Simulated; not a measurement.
**GaSiH₃ (singlet): PBE, r2SCAN, PBE0, B3LYP, wB97M-V, B2PLYP, RPA-PBE over vertical spin and charge gaps, cc-pVTZ**

How well do these functionals follow the top wave-function level for GaSiH₃ (singlet) over vertical spin and charge gaps?

Computed with an electronic-structure code, Gaussian basis. Level: cc-pVTZ, all electrons in the functionals, frozen cores in the correlation of double hybrids and RPA.

The runs, in order: PBE, r2SCAN, PBE0, B3LYP, wB97M-V, B2PLYP, RPA-PBE, at charge 0, singlet; charge 0, triplet; charge 1, doublet.

4 further runs of the same task are left out: 1 for a known fault of the program, 3 set aside as unsound or not needed. Runs told in other sessions of the task aren't counted.

### Step 1. The geometry

The geometry is a PBE0/def2-TZVP stationary point (not a proven minimum). No spin-orbit coupling is included. The filled d shell of Ga may be among the frozen orbitals whatever the setting's name suggests.

5 atoms, charge 0, spin multiplicity 1.

Atoms are counted from 1 here; the program's logs count them from 0.

Bond lengths: Si1–Ga2 2.262 Å, Si1–H3 1.596 Å, Si1–H4 1.596 Å, Ga2–H5 1.580 Å. Angles: Ga2–Si1–H3 61.1°, Ga2–Si1–H4 61.1°, H3–Si1–H4 81.5°, Si1–Ga2–H5 158.9°.

No dispersion term is added; wB97M-V holds VV10 nonlocal correlation. B3LYP takes the VWN-RPA correlation.

The geometry shown and the zero of energy belong to the point charge 0, singlet. The yardstick, UCCSDT(Q), and other wave-function levels (R restricted, U unrestricted, valence and pair active spaces) come from earlier runs.

### Step 2. PBE, charge 0, singlet

in.yaml reads:

```yaml
crystal:
  periodic: [false, false, false]
  atoms:
    - {symbol: Si, position_ang: [-0.032247, -0.000001, 1.616996]}
    - {symbol: Ga, position_ang: [-0.021140, 0.000000, -0.645355]}
    - {symbol: H, position_ang: [0.903423, 1.042173, 0.851175]}
    - {symbol: H, position_ang: [0.903422, -1.042175, 0.851174]}
    - {symbol: H, position_ang: [0.554022, 0.000001, -2.117132]}
basis:
  gaussian: {orbitals: cc-pVTZ}
hamiltonian: {xc: {name: PBE}}
output: {orbitals: {seedname: orbitals}}
```

On the command line:

```
dft run in.yaml --threads 1 --pin off --events-out ev --progress --plain --max-ram 2816MiB --backend cpu
```

What it wrote:

```text
Functional definition: PBE
  name "PBE"
  cite "Perdew, Burke & Ernzerhof, Phys. Rev. Lett. 77, 3865 (1996) doi:10.1103/PhysRevLett.77.3865"
  parent pbe
  parameter kappa = 0.804
  parameter beta = 0.06672455060314922
  exchange = pbe_x(kappa = kappa, mu = beta*pi^2/3)
  correlation = pbe_c(beta = beta)
818 factors; their error is unknown
mean field evaluation 1: about -60289.1386 eV, gradient 3.5e1 eV
mean field evaluation 2: about -60283.4585 eV, gradient 5.3e1 eV
mean field evaluation 4: about -60292.0407 eV, gradient 4.0e0 eV
mean field evaluation 8: about -60292.0889 eV, gradient 1.6e-1 eV
mean field evaluation 16: about -60292.0889 eV, gradient 5.8e-6 eV
mean field -60292.08894694 eV, -2215.6934013543 hartree, gradient 5.8e-6 eV, S^2 0.000000; 0 other end points of the search recorded, 0 dependent functions left out
reference -60292.08898287 eV, -2215.6934026748 hartree; 24, 24 occupied and 95, 95 virtual orbitals, 818 factors
Total energy: -60292.08898287 eV, -2215.6934026748 hartree
```

Wall time 1.3 s (1 thread of AMD EPYC 7R13, shared host).

### Step 3. PBE, charge 0, triplet

in.yaml: that of step 2 with these lines changed.

```diff
@@ -10,2 +10,3 @@
   gaussian: {orbitals: cc-pVTZ}
+magnetization: {spin_polarized: true, initial_magnetization: 2}
 hamiltonian: {xc: {name: PBE}}
```

On the command line:

```
dft run in.yaml --threads 2 --pin off --events-out ev --progress --plain --max-ram 16896MiB --backend cuda --devices 0, --max-vram 18GiB
```

What it wrote (excerpt; [...] marks lines left out):

```text
Functional definition: PBE
  name "PBE"
  cite "Perdew, Burke & Ernzerhof, Phys. Rev. Lett. 77, 3865 (1996) doi:10.1103/PhysRevLett.77.3865"
  parent pbe
[...]
818 factors; their error is unknown
[...]
mean field -60288.79788927 eV, -2215.5724572159 hartree, gradient 1.4e-5 eV, S^2 2.006923; 9 other end points of the search recorded, 0 dependent functions left out
reference -60288.79792763 eV, -2215.5724586255 hartree; 25, 23 occupied and 94, 96 virtual orbitals, 818 factors
Total energy: -60288.79792763 eV, -2215.5724586255 hartree
```

Run time: 3.1 s. Hardware: 1 × H100 (card shared with other runs) with 2 threads of AMD EPYC 7R13, shared host; peak host memory 0.8 GiB.

From the report: ⟨S²⟩ of the determinant 2.007 (pure triplet: 2.00).

From charge 0, singlet: +3.291 eV.

### Step 4. PBE, charge 1, doublet

in.yaml: that of step 3 with these lines changed.

```diff
@@ -10,3 +10,4 @@
   gaussian: {orbitals: cc-pVTZ}
-magnetization: {spin_polarized: true, initial_magnetization: 2}
+total_charge: 1
+magnetization: {spin_polarized: true, initial_magnetization: 1}
 hamiltonian: {xc: {name: PBE}}
```

The command is unchanged.

What it wrote:

```text
Functional definition: PBE
  name "PBE"
  cite "Perdew, Burke & Ernzerhof, Phys. Rev. Lett. 77, 3865 (1996) doi:10.1103/PhysRevLett.77.3865"
  parent pbe
  parameter kappa = 0.804
  parameter beta = 0.06672455060314922
  exchange = pbe_x(kappa = kappa, mu = beta*pi^2/3)
  correlation = pbe_c(beta = beta)
818 factors; their error is unknown
mean field evaluation 1: about -60279.2393 eV, gradient 2.5e1 eV
mean field evaluation 2: about -60275.1425 eV, gradient 3.4e1 eV
mean field evaluation 4: about -60282.4167 eV, gradient 8.3e0 eV
mean field evaluation 8: about -60283.2289 eV, gradient 2.5e-1 eV
mean field evaluation 16: about -60283.2032 eV, gradient 7.0e-3 eV
mean field evaluation 32: about -60283.0291 eV, gradient 1.8e0 eV
mean field -60283.20321239 eV, -2215.3668566327 hartree, gradient 2.0e-5 eV, S^2 0.758910; 3 other end points of the search recorded, 0 dependent functions left out
reference -60283.20325169 eV, -2215.3668580768 hartree; 24, 23 occupied and 95, 96 virtual orbitals, 818 factors
Total energy: -60283.20325169 eV, -2215.3668580768 hartree
```

It took 2.1 s on 1 × H100 (card shared with other runs) with 2 threads of AMD EPYC 7R13, shared host; peak host memory 0.81 GiB.

From the report: ⟨S²⟩ of the determinant 0.759 (pure doublet: 0.75).

From charge 0, singlet: +8.886 eV.

### Step 5. r2SCAN, charge 0, singlet

in.yaml: that of step 4 with these lines changed.

```diff
@@ -10,5 +10,2 @@
   gaussian: {orbitals: cc-pVTZ}
-total_charge: 1
-magnetization: {spin_polarized: true, initial_magnetization: 1}
-hamiltonian: {xc: {name: PBE}}
-output: {orbitals: {seedname: orbitals}}
+hamiltonian: {xc: {name: r2SCAN}}
```

On the command line:

```
dft run in.yaml --threads 1 --pin off --events-out ev --progress --plain --max-ram 2816MiB --backend cpu
```

What it wrote:

```text
Functional definition: r2SCAN
  name "r2SCAN"
  cite "Furness, Kaplan, Ning, Perdew & Sun, J. Phys. Chem. Lett. 11, 8208 (2020) doi:10.1021/acs.jpclett.0c02405"
  cite "Furness, Kaplan, Ning, Perdew & Sun, J. Phys. Chem. Lett. 11, 9248 (2020) doi:10.1021/acs.jpclett.0c03077"
  parent r2scan
  parameter k0 = 0.174
  parameter k1 = 0.065
  parameter a1 = 4.9479
  exchange = r2scan_x(k0 = k0, k1 = k1, a1 = a1)
  correlation = r2scan_c
818 factors; their error is unknown
mean field evaluation 1: about -60300.9613 eV, gradient 2.9e1 eV
mean field evaluation 2: about -60298.2459 eV, gradient 4.0e1 eV
mean field evaluation 4: about -60303.0663 eV, gradient 2.4e0 eV
mean field evaluation 8: about -60303.0907 eV, gradient 3.0e-2 eV
mean field evaluation 16: about -60303.0623 eV, gradient 5.6e-5 eV
mean field -60303.06230748 eV, -2216.0966649162 hartree, gradient 5.6e-5 eV, S^2 0.000000; 0 other end points of the search recorded, 0 dependent functions left out
reference -60303.06231856 eV, -2216.0966653232 hartree; 24, 24 occupied and 95, 95 virtual orbitals, 818 factors
Total energy: -60303.06231856 eV, -2216.0966653232 hartree
```

It took 3.2 s on 1 thread of AMD EPYC 7R13, shared host.

### Step 6. r2SCAN, charge 0, triplet

in.yaml: that of step 5 with these lines changed.

```diff
@@ -10,2 +10,4 @@
   gaussian: {orbitals: cc-pVTZ}
+magnetization: {spin_polarized: true, initial_magnetization: 2}
 hamiltonian: {xc: {name: r2SCAN}}
+output: {forces: true}
```

On the command line:

```
dft run in.yaml --threads 2 --pin off --events-out ev --progress --plain --max-ram 16896MiB --backend cuda --devices 0, --max-vram 18GiB
```

What it wrote (excerpt; [...] marks lines left out):

```text
Functional definition: r2SCAN
  name "r2SCAN"
  cite "Furness, Kaplan, Ning, Perdew & Sun, J. Phys. Chem. Lett. 11, 8208 (2020) doi:10.1021/acs.jpclett.0c02405"
  cite "Furness, Kaplan, Ning, Perdew & Sun, J. Phys. Chem. Lett. 11, 9248 (2020) doi:10.1021/acs.jpclett.0c03077"
  parent r2scan
[...]
818 factors; their error is unknown
[...]
mean field -60299.87488918 eV, -2215.9795294543 hartree, gradient 1.9e-5 eV, S^2 2.013820; 8 other end points of the search recorded, 0 dependent functions left out
[...]
reference -60299.87490452 eV, -2215.9795300177 hartree; 25, 23 occupied and 94, 96 virtual orbitals, 818 factors
Total energy: -60299.87490452 eV, -2215.9795300177 hartree
Atom 0 at    -0.032247    -0.000001     1.616996 Å, force     0.554207    -0.000002     2.999992 eV/Å
Atom 1 at    -0.021140     0.000000    -0.645355 Å, force    -0.769629     0.000002    -2.166074 eV/Å
Atom 2 at     0.903423     1.042173     0.851175 Å, force    -0.302758     0.019178    -0.497483 eV/Å
Atom 3 at     0.903422    -1.042175     0.851174 Å, force    -0.302758    -0.019177    -0.497483 eV/Å
Atom 4 at     0.554022     0.000001    -2.117132 Å, force     0.820938    -0.000000     0.161048 eV/Å
Dipole moment:     0.183934    -0.000000    -0.074958 e Å
```

Run time: 3.5 s. Hardware: 1 × H100 (card shared with other runs) with 2 threads of AMD EPYC 7R13, shared host; peak host memory 0.84 GiB.

From the report: ⟨S²⟩ of the determinant 2.014 (pure triplet: 2.00).

From charge 0, singlet: +3.187 eV.

### Step 7. r2SCAN, charge 1, doublet

in.yaml: that of step 6 with these lines changed.

```diff
@@ -10,3 +10,4 @@
   gaussian: {orbitals: cc-pVTZ}
-magnetization: {spin_polarized: true, initial_magnetization: 2}
+total_charge: 1
+magnetization: {spin_polarized: true, initial_magnetization: 1}
 hamiltonian: {xc: {name: r2SCAN}}
```

The command is unchanged.

What it wrote (excerpt; [...] marks lines left out):

```text
Functional definition: r2SCAN
  name "r2SCAN"
  cite "Furness, Kaplan, Ning, Perdew & Sun, J. Phys. Chem. Lett. 11, 8208 (2020) doi:10.1021/acs.jpclett.0c02405"
  cite "Furness, Kaplan, Ning, Perdew & Sun, J. Phys. Chem. Lett. 11, 9248 (2020) doi:10.1021/acs.jpclett.0c03077"
  parent r2scan
[...]
818 factors; their error is unknown
[...]
mean field -60294.18352646 eV, -2215.7703757321 hartree, gradient 1.2e-5 eV, S^2 0.774051; 3 other end points of the search recorded, 0 dependent functions left out
[...]
reference -60294.18354217 eV, -2215.7703763093 hartree; 24, 23 occupied and 95, 96 virtual orbitals, 818 factors
Total energy: -60294.18354217 eV, -2215.7703763093 hartree
Atom 0 at    -0.032247    -0.000001     1.616996 Å, force    -0.242077    -0.000000     0.768512 eV/Å
Atom 1 at    -0.021140     0.000000    -0.645355 Å, force     0.903423    -0.000000    -0.313071 eV/Å
Atom 2 at     0.903423     1.042173     0.851175 Å, force    -0.161742    -0.024673    -0.377816 eV/Å
Atom 3 at     0.903422    -1.042175     0.851174 Å, force    -0.161741     0.024673    -0.377816 eV/Å
Atom 4 at     0.554022     0.000001    -2.117132 Å, force    -0.337863    -0.000000     0.300191 eV/Å
Dipole moment:     0.052996    -0.000000     0.003318 e Å
```

Run time: 2.9 s. Hardware: 1 × H100 (card shared with other runs) with 2 threads of AMD EPYC 7R13, shared host; peak host memory 0.83 GiB.

From the report: ⟨S²⟩ of the determinant 0.774 (pure doublet: 0.75).

From charge 0, singlet: +8.879 eV.

### Step 8. PBE0, charge 0, singlet

in.yaml: that of step 7 with these lines changed.

```diff
@@ -10,5 +10,3 @@
   gaussian: {orbitals: cc-pVTZ}
-total_charge: 1
-magnetization: {spin_polarized: true, initial_magnetization: 1}
-hamiltonian: {xc: {name: r2SCAN}}
-output: {forces: true}
+hamiltonian: {xc: {name: PBE0}}
+output: {orbitals: {seedname: orbitals}}
```

On the command line:

```
dft run in.yaml --threads 1 --pin off --events-out ev --progress --plain --max-ram 2816MiB --backend cpu
```

What it wrote:

```text
Functional definition: PBE0
  name "PBE0"
  cite "Adamo & Barone, J. Chem. Phys. 110, 6158 (1999) doi:10.1063/1.478522"
  cite "Perdew, Burke & Ernzerhof, Phys. Rev. Lett. 77, 3865 (1996) doi:10.1103/PhysRevLett.77.3865"
  parent pbe
  parameter a = 0.25
  parameter kappa = 0.804
  parameter beta = 0.06672455060314922
  exchange = (1 - a)*pbe_x(kappa = kappa, mu = beta*pi^2/3) + a*exact_x
  correlation = pbe_c(beta = beta)
864 factors; their error is unknown
mean field evaluation 1: about -60292.2001 eV, gradient 2.3e1 eV
mean field evaluation 2: about -60291.8412 eV, gradient 2.6e1 eV
mean field evaluation 4: about -60293.6348 eV, gradient 1.0e0 eV
mean field evaluation 8: about -60293.8711 eV, gradient 1.9e-1 eV
mean field evaluation 16: about -60293.8712 eV, gradient 4.2e-5 eV
mean field -60293.87116977 eV, -2215.7588968352 hartree, gradient 4.2e-5 eV, S^2 0.000000; 0 other end points of the search recorded, 0 dependent functions left out
reference -60293.87119665 eV, -2215.7588978230 hartree; 24, 24 occupied and 95, 95 virtual orbitals, 864 factors
Total energy: -60293.87119665 eV, -2215.7588978230 hartree
```

Wall time 1.9 s (1 thread of AMD EPYC 7R13, shared host); peak memory 0.25 GiB.

### Step 9. PBE0, charge 0, triplet

in.yaml: that of step 8 with these lines changed.

```diff
@@ -10,3 +10,4 @@
   gaussian: {orbitals: cc-pVTZ}
+magnetization: {spin_polarized: true, initial_magnetization: 2}
 hamiltonian: {xc: {name: PBE0}}
-output: {orbitals: {seedname: orbitals}}
+output: {forces: true, orbitals: {seedname: orbitals}}
```

On the command line:

```
dft run in.yaml --threads 2 --pin off --events-out ev --progress --plain --max-ram 16896MiB --backend cuda --devices 0, --max-vram 18GiB
```

What it wrote (excerpt; [...] marks lines left out):

```text
Functional definition: PBE0
  name "PBE0"
  cite "Adamo & Barone, J. Chem. Phys. 110, 6158 (1999) doi:10.1063/1.478522"
  cite "Perdew, Burke & Ernzerhof, Phys. Rev. Lett. 77, 3865 (1996) doi:10.1103/PhysRevLett.77.3865"
  parent pbe
[...]
864 factors; their error is unknown
[...]
mean field -60290.62074497 eV, -2215.6394459271 hartree, gradient 8.4e-6 eV, S^2 2.009699; 3 other end points of the search recorded, 0 dependent functions left out
[...]
reference -60290.62077369 eV, -2215.6394469826 hartree; 25, 23 occupied and 94, 96 virtual orbitals, 864 factors
Total energy: -60290.62077369 eV, -2215.6394469826 hartree
Atom 0 at    -0.032247    -0.000001     1.616996 Å, force     0.550750    -0.000002     3.151072 eV/Å
Atom 1 at    -0.021140     0.000000    -0.645355 Å, force    -0.744479     0.000002    -2.246641 eV/Å
Atom 2 at     0.903423     1.042173     0.851175 Å, force    -0.314679     0.055921    -0.503826 eV/Å
Atom 3 at     0.903422    -1.042175     0.851174 Å, force    -0.314680    -0.055920    -0.503826 eV/Å
Atom 4 at     0.554022     0.000001    -2.117132 Å, force     0.823088    -0.000000     0.103221 eV/Å
Dipole moment:     0.184788    -0.000000    -0.070697 e Å
```

Run time: 1.6 s. Hardware: 1 × H100 (card shared with other runs) with 2 threads of AMD EPYC 7R13, shared host; peak host memory 0.82 GiB.

From the report: ⟨S²⟩ of the determinant 2.010 (pure triplet: 2.00).

From charge 0, singlet: +3.250 eV.

Orbitals, density, ELF and potential are computed afterwards from the orbital file.

Frontier orbitals at PBE0/cc-pVTZ (alpha spin), with the share of their density that lies nearest to each atom:

```csv
orbital,energy (eV),lies on
HOMO-1,-7.97,"Si1 65 %; H3, H4, H5 about 9 % each; Ga2 7 %"
HOMO,-3.71,Ga2 47 %; Si1 27 %; H5 16 %
LUMO,-1.71,"Ga2 50 %; H5 18 %; H3, H4 about 11 % each"
```

ELF in a plane through or near 2 of the atoms.

Ten even steps from '0' (0.00) to '9' (0.93):
```
0000000000000000000000000000
0000000000000000000000000000
0000000000000000000000000000
0000000000000000000000000000
0000000000000012210000000000
0000000000111135532222100000
0000000112211246655555320000
0000125553211247755688751000
0000479973254136323189973100
0000589972356224168369983100
0000589972357224178369983100
0000479973255136323189973100
0000125553211247755688751000
0000000112211246655555320000
0000000000111135532222100000
0000000000000012210000000000
0000000000000000000000000000
0000000000000000000000000000
0000000000000000000000000000
0000000000000000000000000000
```
The map spans 9.7 Å across and 7.3 Å up, centred on the molecule. Atoms in the plane (x, y in Å): Si1 (1.5, 0.0), Ga2 (-0.8, 0.0).

On the surface of density 0.002 e/bohr³ the electrostatic potential runs from -0.60 to 1.94 V.

The spin density lies nearest to Ga2 40 %; Si1 31 %; H5 15 %; H3, H4 about 7 % each.

### Step 10. PBE0, charge 1, doublet

in.yaml: that of step 9 with these lines changed.

```diff
@@ -10,3 +10,4 @@
   gaussian: {orbitals: cc-pVTZ}
-magnetization: {spin_polarized: true, initial_magnetization: 2}
+total_charge: 1
+magnetization: {spin_polarized: true, initial_magnetization: 1}
 hamiltonian: {xc: {name: PBE0}}
```

Launched as before.

What it wrote (excerpt; [...] marks lines left out):

```text
Functional definition: PBE0
  name "PBE0"
  cite "Adamo & Barone, J. Chem. Phys. 110, 6158 (1999) doi:10.1063/1.478522"
  cite "Perdew, Burke & Ernzerhof, Phys. Rev. Lett. 77, 3865 (1996) doi:10.1103/PhysRevLett.77.3865"
  parent pbe
[...]
864 factors; their error is unknown
[...]
mean field -60284.99349587 eV, -2215.4326483370 hartree, gradient 1.7e-5 eV, S^2 0.766908; 2 other end points of the search recorded, 0 dependent functions left out
[...]
reference -60284.99352535 eV, -2215.4326494204 hartree; 24, 23 occupied and 95, 96 virtual orbitals, 864 factors
Total energy: -60284.99352535 eV, -2215.4326494204 hartree
Atom 0 at    -0.032247    -0.000001     1.616996 Å, force    -0.282128    -0.000001     1.174498 eV/Å
Atom 1 at    -0.021140     0.000000    -0.645355 Å, force     1.041248    -0.000000    -0.483072 eV/Å
Atom 2 at     0.903423     1.042173     0.851175 Å, force    -0.203082     0.017298    -0.452080 eV/Å
Atom 3 at     0.903422    -1.042175     0.851174 Å, force    -0.203082    -0.017298    -0.452080 eV/Å
Atom 4 at     0.554022     0.000001    -2.117132 Å, force    -0.352955     0.000000     0.212735 eV/Å
Dipole moment:     0.036715     0.000000    -0.031068 e Å
```

Run time: 2 s. Hardware: 1 × H100 (card shared with other runs) with 2 threads of AMD EPYC 7R13, shared host; peak host memory 0.82 GiB.

From the report: ⟨S²⟩ of the determinant 0.767 (pure doublet: 0.75).

From charge 0, singlet: +8.878 eV.

The fields below are evaluated on a grid from the run's orbitals.

Frontier orbitals at PBE0/cc-pVTZ (alpha spin), with the share of their density that lies nearest to each atom:

```csv
orbital,energy (eV),lies on
HOMO,-13.62,"Si1 60 %; H3, H4 about 15 % each; Ga2 10 %"
LUMO,-7.49,Ga2 45 %; Si1 31 %; H5 15 %
```

ELF in a plane through or near 2 of the atoms.

Ten even steps from '0' (0.00) to '9' (1.00):
```
0000000000000000000000000000
0000000000000000000000000000
0000000000000000000000000000
0000000000000000000000000000
0000000000000012210000000000
0000001111111134433222100000
0000014543211246655555310000
0000279974211246655688751000
0000799983144135322189982000
0000899972356223167369983000
0000899972346223167369983000
0000799983144135323189982000
0000279974211246655688751000
0000014543211246655555310000
0000000111111134433222100000
0000000000000012110000000000
0000000000000000000000000000
0000000000000000000000000000
0000000000000000000000000000
0000000000000000000000000000
```
The map spans 9.7 Å across and 7.3 Å up, centred on the molecule. Atoms in the plane (x, y in Å): Si1 (1.5, 0.0), Ga2 (-0.8, 0.0).

On the surface of density 0.002 e/bohr³ the electrostatic potential runs from 4.69 V near Si1 to 7.79 V near Ga2.

The spin density lies nearest to Si1 40 %; Ga2 29 %; H5 18 %; H3, H4 about 7 % each.

### Step 11. B3LYP, charge 0, singlet

in.yaml: that of step 10 with these lines changed.

```diff
@@ -10,5 +10,2 @@
   gaussian: {orbitals: cc-pVTZ}
-total_charge: 1
-magnetization: {spin_polarized: true, initial_magnetization: 1}
-hamiltonian: {xc: {name: PBE0}}
-output: {forces: true, orbitals: {seedname: orbitals}}
+hamiltonian: {xc: {name: B3LYP}}
```

On the command line:

```
dft run in.yaml --threads 1 --pin off --events-out ev --progress --plain --max-ram 2816MiB --backend cpu
```

What it wrote:

```text
Functional definition: B3LYP
  name "B3LYP"
  cite "Stephens, Devlin, Chabalowski & Frisch, J. Phys. Chem. 98, 11623 (1994) doi:10.1021/j100096a001"
  cite "Becke, Phys. Rev. A 38, 3098 (1988) doi:10.1103/PhysRevA.38.3098"
  cite "Lee, Yang & Parr, Phys. Rev. B 37, 785 (1988) doi:10.1103/PhysRevB.37.785"
  cite "Vosko, Wilk & Nusair, Can. J. Phys. 58, 1200 (1980) doi:10.1139/p80-159"
  parameter a0 = 0.2
  parameter ax = 0.72
  parameter ac = 0.81
  exchange = (1 - a0 - ax)*slater_x + ax*b88_x + a0*exact_x
  correlation = (1 - ac)*vwn_rpa_c + ac*lyp_c
856 factors; their error is unknown
mean field evaluation 1: about -60304.1942 eV, gradient 2.6e1 eV
mean field evaluation 2: about -60303.3698 eV, gradient 3.1e1 eV
mean field evaluation 4: about -60305.9787 eV, gradient 1.4e0 eV
mean field evaluation 8: about -60306.1673 eV, gradient 5.2e-2 eV
mean field -60306.16726070 eV, -2216.2107698423 hartree, gradient 6.6e-5 eV, S^2 0.000000; 0 other end points of the search recorded, 0 dependent functions left out
reference -60306.16748236 eV, -2216.2107779882 hartree; 24, 24 occupied and 95, 95 virtual orbitals, 856 factors
Total energy: -60306.16748236 eV, -2216.2107779882 hartree
```

Wall time 1.9 s (1 thread of AMD EPYC 7R13, shared host); peak memory 0.25 GiB.

(Part 1 of 2 ends here.)
